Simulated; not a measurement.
# C₂H₃BF₂O₂: one molecule under many settings, part 2 of 2

Gaussian basis; the settings change from run to run. The steps go on from the part before.

### Step 7. revPBE0/STO-3G

Set apart from the defaults: atoms shaken by 0.08 Å, a grid of angular degree 47, D3(BJ) dispersion, high accuracy.

in.yaml

```yaml
crystal:
  periodic: [false, false, false]
  atoms:
    - {symbol: C, position_ang: [0.408154, 0.045679, 1.449010]}
    - {symbol: C, position_ang: [0.600558, 0.006340, 0.092247]}
    - {symbol: O, position_ang: [1.530662, 0.351342, -0.405686]}
    - {symbol: O, position_ang: [-0.548074, -0.478685, -0.464316]}
    - {symbol: B, position_ang: [-0.940639, -0.035180, -1.566059]}
    - {symbol: F, position_ang: [-0.400712, 0.886239, -2.376440]}
    - {symbol: F, position_ang: [-1.582576, -0.985225, -2.447552]}
    - {symbol: H, position_ang: [0.257815, -1.159666, 2.047001]}
    - {symbol: H, position_ang: [-0.417688, 0.752306, 1.907311]}
    - {symbol: H, position_ang: [1.219058, 0.348087, 2.163635]}
basis:
  gaussian: {orbitals: STO-3G, final_grid: {core_spheres: 20, valence_spheres: 16, degree: 47}}
hamiltonian: {xc: {name: revPBE0}, dispersion: d3bj}
accuracy: high
output: {forces: true}
```

Command:

```
$ dft run in.yaml --threads 4 --pin off --events-out ev --progress --plain --max-ram 10444MiB
```

Output (excerpt; [...] marks lines left out):

```text
Functional definition: revPBE0
  name "revPBE0"
  cite "Zhang & Yang, Phys. Rev. Lett. 80, 890 (1998) doi:10.1103/PhysRevLett.80.890"
  cite "Adamo & Barone, J. Chem. Phys. 110, 6158 (1999) doi:10.1063/1.478522"
  cite "Perdew, Burke & Ernzerhof, Phys. Rev. Lett. 77, 3865 (1996) doi:10.1103/PhysRevLett.77.3865"
[...]
824 factors; integrals over basis functions are off by at most 4.9e-8 eV
[...]
mean field -12153.59875016 eV, -446.6365160634 hartree, gradient 7.9e-8 eV, S^2 0.000000; 0 other end points of the search recorded, 0 dependent functions left out
[...]
reference -12153.59875211 eV, -446.6365161348 hartree; 27, 27 occupied and 11, 11 virtual orbitals, 824 factors
Total energy: -12153.99225403 eV, -446.6509770636 hartree
Atom 0 at     0.408154     0.045679     1.449010 Å, force    -2.765917    -3.043685    15.182271 eV/Å
Atom 1 at     0.600558     0.006340     0.092247 Å, force   -10.656452    -3.634706     5.041930 eV/Å
Atom 2 at     1.530662     0.351342    -0.405686 Å, force    15.342284     5.307044   -10.139105 eV/Å
Atom 3 at    -0.548074    -0.478685    -0.464316 Å, force    -0.397299    -3.018312     4.957028 eV/Å
Atom 4 at    -0.940639    -0.035180    -1.566059 Å, force    -2.932604    -1.723175   -12.296258 eV/Å
Atom 5 at    -0.400712     0.886239    -2.376440 Å, force    -0.021230     1.311152     1.163695 eV/Å
Atom 6 at    -1.582576    -0.985225    -2.447552 Å, force     0.182079     2.041639     2.668789 eV/Å
Atom 7 at     0.257815    -1.159666     2.047001 Å, force    -0.232334     4.523817    -2.943824 eV/Å
Atom 8 at    -0.417688     0.752306     1.907311 Å, force     0.922337    -1.965213    -1.823818 eV/Å
Atom 9 at     1.219058     0.348087     2.163635 Å, force     0.559137     0.201439    -1.810708 eV/Å
Dipole moment:    -0.062159     0.112642     0.499948 e Å
```

Wall time 0.7 s (4 threads of Intel Xeon 6975P-C, shared host).

Largest force 19.140 eV/Å, dipole 2.48 D.

### Step 8. r2SCAN0/6-31++G**

Options: coordinates scaled by 1.12, finite nuclei, D4 dispersion.

in.yaml

```yaml
crystal:
  periodic: [false, false, false]
  atoms:
    - {symbol: C, position_ang: [0.430428, 0.048565, 1.801290]}
    - {symbol: C, position_ang: [0.665353, 0.062848, 0.148021]}
    - {symbol: O, position_ang: [1.758691, 0.463839, -0.500414]}
    - {symbol: O, position_ang: [-0.559591, -0.513150, -0.585735]}
    - {symbol: B, position_ang: [-0.930912, -0.180362, -2.031053]}
    - {symbol: F, position_ang: [-0.508336, 1.053695, -2.709348]}
    - {symbol: F, position_ang: [-1.829266, -1.110903, -2.735859]}
    - {symbol: H, position_ang: [0.162772, -1.086970, 2.167072]}
    - {symbol: H, position_ang: [-0.527609, 0.753820, 2.085652]}
    - {symbol: H, position_ang: [1.431653, 0.451386, 2.363734]}
basis:
  gaussian: {orbitals: "6-31++G**", nuclear_model: gaussian}
hamiltonian: {xc: {name: r2SCAN0}, dispersion: d4}
output: {forces: true}
```

Launched as before.

Output (excerpt; [...] marks lines left out):

```text
Functional definition: r2SCAN0
  name "r2SCAN0"
  cite "Bursch, Neugebauer, Ehlert & Grimme, J. Chem. Phys. 156, 134105 (2022) doi:10.1063/5.0086040"
  cite "Furness, Kaplan, Ning, Perdew & Sun, J. Phys. Chem. Lett. 11, 8208 (2020) doi:10.1021/acs.jpclett.0c02405"
  cite "Furness, Kaplan, Ning, Perdew & Sun, J. Phys. Chem. Lett. 11, 9248 (2020) doi:10.1021/acs.jpclett.0c03077"
  parent r2scan
[...]
1311 factors; integrals over basis functions are off by at most 1.2e-3 eV
[...]
mean field -12320.96455524 eV, -452.7870959553 hartree, gradient 1.4e-5 eV, S^2 0.000000; 0 other end points of the search recorded, 0 dependent functions left out
[...]
reference -12320.96457939 eV, -452.7870968427 hartree; 27, 27 occupied and 124, 124 virtual orbitals, 1311 factors
Total energy: -12321.01637961 eV, -452.7890004659 hartree
Atom 0 at     0.430428     0.048565     1.801290 Å, force    -0.314378    -0.169248    -0.179302 eV/Å
Atom 1 at     0.665353     0.062848     0.148021 Å, force     4.023007     1.539118    -2.959772 eV/Å
Atom 2 at     1.758691     0.463839    -0.500414 Å, force    -7.844834    -2.874993     4.454323 eV/Å
Atom 3 at    -0.559591    -0.513150    -0.585735 Å, force     1.719118     2.324830    -2.484307 eV/Å
Atom 4 at    -0.930912    -0.180362    -2.031053 Å, force     0.018264     0.203833    -0.008080 eV/Å
Atom 5 at    -0.508336     1.053695    -2.709348 Å, force    -1.578150    -4.544081     2.447906 eV/Å
Atom 6 at    -1.829266    -1.110903    -2.735859 Å, force     3.296319     3.450607     2.622139 eV/Å
Atom 7 at     0.162772    -1.086970     2.167072 Å, force     0.760797     3.023686    -1.154976 eV/Å
Atom 8 at    -0.527609     0.753820     2.085652 Å, force     2.591658    -1.859736    -0.954740 eV/Å
Atom 9 at     1.431653     0.451386     2.363734 Å, force    -2.671800    -1.094014    -1.783192 eV/Å
Dipole moment:    -0.171223    -0.055176     0.791010 e Å
```

It took 1.9 s on 4 threads of Intel Xeon 6975P-C, shared host.

Largest force 9.468 eV/Å, dipole 3.90 D.

### Step 9. revPBE0/cc-pVTZ-DK

Set apart from the defaults: charge +1, multiplicity 2, a point charge of 2.00 e beside it.

in.yaml

```yaml
crystal:
  periodic: [false, false, false]
  atoms:
    - {symbol: C, position_ang: [0.384311, 0.043362, 1.608295]}
    - {symbol: C, position_ang: [0.594065, 0.056114, 0.132162]}
    - {symbol: O, position_ang: [1.570260, 0.414142, -0.446799]}
    - {symbol: O, position_ang: [-0.499635, -0.458169, -0.522978]}
    - {symbol: B, position_ang: [-0.831171, -0.161038, -1.813440]}
    - {symbol: F, position_ang: [-0.453871, 0.940799, -2.419061]}
    - {symbol: F, position_ang: [-1.633274, -0.991878, -2.442731]}
    - {symbol: H, position_ang: [0.145332, -0.970509, 1.934886]}
    - {symbol: H, position_ang: [-0.471079, 0.673054, 1.862189]}
    - {symbol: H, position_ang: [1.278262, 0.403023, 2.110476]}
basis:
  gaussian: {orbitals: cc-pVTZ-DK, point_charges: [{charge: 2.00, position_ang: [5.637, -0.663, 0.204]}]}
total_charge: 1
magnetization: {spin_polarized: true, initial_magnetization: 1}
hamiltonian: {xc: {name: revPBE0}}
output: {forces: true}
```

The command is unchanged.

Output (excerpt; [...] marks lines left out):

```text
Functional definition: revPBE0
  name "revPBE0"
  cite "Zhang & Yang, Phys. Rev. Lett. 80, 890 (1998) doi:10.1103/PhysRevLett.80.890"
  cite "Adamo & Barone, J. Chem. Phys. 110, 6158 (1999) doi:10.1063/1.478522"
  cite "Perdew, Burke & Ernzerhof, Phys. Rev. Lett. 77, 3865 (1996) doi:10.1103/PhysRevLett.77.3865"
[...]
1367 factors; their error is unknown
[...]
mean field -12323.01989945 eV, -452.8626284620 hartree, gradient 5.6e-5 eV, S^2 0.756831; 4 other end points of the search recorded, 0 dependent functions left out
[...]
reference -12323.01993414 eV, -452.8626297369 hartree; 27, 26 occupied and 225, 226 virtual orbitals, 1367 factors
Total energy: -12323.01993414 eV, -452.8626297369 hartree
Relativity: scalar
Atom 0 at     0.384311     0.043362     1.608295 Å, force     1.168167     0.381389     0.648102 eV/Å
Atom 1 at     0.594065     0.056114     0.132162 Å, force    -5.726120    -2.086153     0.514337 eV/Å
Atom 2 at     1.570260     0.414142    -0.446799 Å, force     2.093165     0.849293    -1.024094 eV/Å
Atom 3 at    -0.499635    -0.458169    -0.522978 Å, force     2.813521     0.492796     2.538943 eV/Å
Atom 4 at    -0.831171    -0.161038    -1.813440 Å, force    -2.100259     0.419019    -4.182427 eV/Å
Atom 5 at    -0.453871     0.940799    -2.419061 Å, force     0.445880    -0.375458     0.805769 eV/Å
Atom 6 at    -1.633274    -0.991878    -2.442731 Å, force     0.765817     0.348971     1.063766 eV/Å
Atom 7 at     0.145332    -0.970509     1.934886 Å, force    -0.010656    -0.360319    -0.304467 eV/Å
Atom 8 at    -0.471079     0.673054     1.862189 Å, force    -0.184914     0.331586    -0.302893 eV/Å
Atom 9 at     1.278262     0.403023     2.110476 Å, force    -0.079786     0.094848     0.300887 eV/Å
Dipole moment:     0.119457     0.019224     1.247929 e Å
```

Wall time 6 s (4 threads of Intel Xeon 6975P-C, shared host); peak memory 0.86 GiB.

Largest force 6.116 eV/Å, ⟨S²⟩ 0.757.

### Step 10. SVWN5/def2-mTZVPP

This run has atoms shaken by 0.03 Å, the search for lower states set to full.

in.yaml

```yaml
crystal:
  periodic: [false, false, false]
  atoms:
    - {symbol: C, position_ang: [0.351804, 0.047456, 1.581595]}
    - {symbol: C, position_ang: [0.633010, 0.075546, 0.167746]}
    - {symbol: O, position_ang: [1.576474, 0.411640, -0.435572]}
    - {symbol: O, position_ang: [-0.522864, -0.441671, -0.535290]}
    - {symbol: B, position_ang: [-0.825461, -0.159072, -1.813268]}
    - {symbol: F, position_ang: [-0.399005, 0.969443, -2.401619]}
    - {symbol: F, position_ang: [-1.657572, -0.982772, -2.411808]}
    - {symbol: H, position_ang: [0.154977, -0.992680, 1.879700]}
    - {symbol: H, position_ang: [-0.520391, 0.702897, 1.859300]}
    - {symbol: H, position_ang: [1.279612, 0.393761, 2.090041]}
basis:
  gaussian: {orbitals: def2-mTZVPP}
hamiltonian: {xc: {name: SVWN5}}
scf: {lower_state_search: full}
```

The command is unchanged.

Output:

```text
Functional definition: SVWN5
  name "SVWN5"
  cite "Dirac, Proc. Camb. Phil. Soc. 26, 376 (1930) doi:10.1017/S0305004100016108"
  cite "Slater, Phys. Rev. 81, 385 (1951) doi:10.1103/PhysRev.81.385"
  cite "Vosko, Wilk & Nusair, Can. J. Phys. 58, 1200 (1980) doi:10.1139/p80-159"
  exchange = slater_x
  correlation = vwn5_c
1322 factors; their error is unknown
mean field evaluation 1: about -12235.4296 eV, gradient 8.2e1 eV
mean field evaluation 2: about -12214.1555 eV, gradient 1.4e2 eV
mean field evaluation 4: about -12246.6466 eV, gradient 1.1e1 eV
mean field evaluation 8: about -12246.8591 eV, gradient 1.6e-1 eV
mean field evaluation 16: about -12246.8421 eV, gradient 3.0e-4 eV
mean field -12246.84213706 eV, -450.0631473293 hartree, gradient 5.8e-5 eV, S^2 0.000000; 0 other end points of the search recorded, 0 dependent functions left out
reference -12246.84217596 eV, -450.0631487586 hartree; 27, 27 occupied and 141, 141 virtual orbitals, 1322 factors
Total energy: -12246.84217596 eV, -450.0631487586 hartree
```

Wall time 0.5 s (4 threads of Intel Xeon 6975P-C, shared host).

### Step 11. The runs in one table

```tsv
level	charge	multiplicity	geometry	functions	energy (eV)	time
rPW86-PBE/def2-TZVPP	0	1	shaken	259	-12355.536	2.6 s
B2GP-PLYP/def2-TZVP	0	1	relaxed	235	-12327.181	7 s
CAM-B3LYP/ANO-RCC-VTZP	0	1	shaken	252	-12342.433	46 s
BLYP/def2-SVP	0	1	relaxed	113	-12320.248	0.55 s
rPW86-PBE/def2-TZVPP	0	1	relaxed	259	-12359.752	1.9 s
revPBE0/STO-3G	0	1	shaken	38	-12153.992	0.7 s
r2SCAN0/6-31++G**	0	1	scaled	151	-12321.016	1.9 s
revPBE0/cc-pVTZ-DK	1	2	relaxed, point charge	252	-12323.020	6 s
SVWN5/def2-mTZVPP	0	1	shaken	168	-12246.842	0.5 s
```

### Step 12. Outcome

The summary covers parts 1 to 2.

| quantity | value |
| --- | --- |
| runs | 9 |
| quickest | SVWN5/def2-mTZVPP, 0.5 s |
| slowest | CAM-B3LYP/ANO-RCC-VTZP, 46 s |
| spread of total energies, same state and geometry | 39.5 eV |
| dipole, same state and geometry | 2.55 to 2.87 D |

CAM-B3LYP/ANO-RCC-VTZP took 91 times as long as SVWN5/def2-mTZVPP. The jobs differ in tasks and options as well as level. Total energies at one charge and spin differ by 40 eV between levels, so only differences within one level mean anything. At the PBE0-D4/def2-TZVP geometry and in the same state, runs without warnings or point charges leave forces up to 1.81 eV/Å (BLYP/def2-SVP), against 19.1 eV/Å where the atoms were moved. At that geometry and state the dipole changes by 13 % between the lowest and highest value.
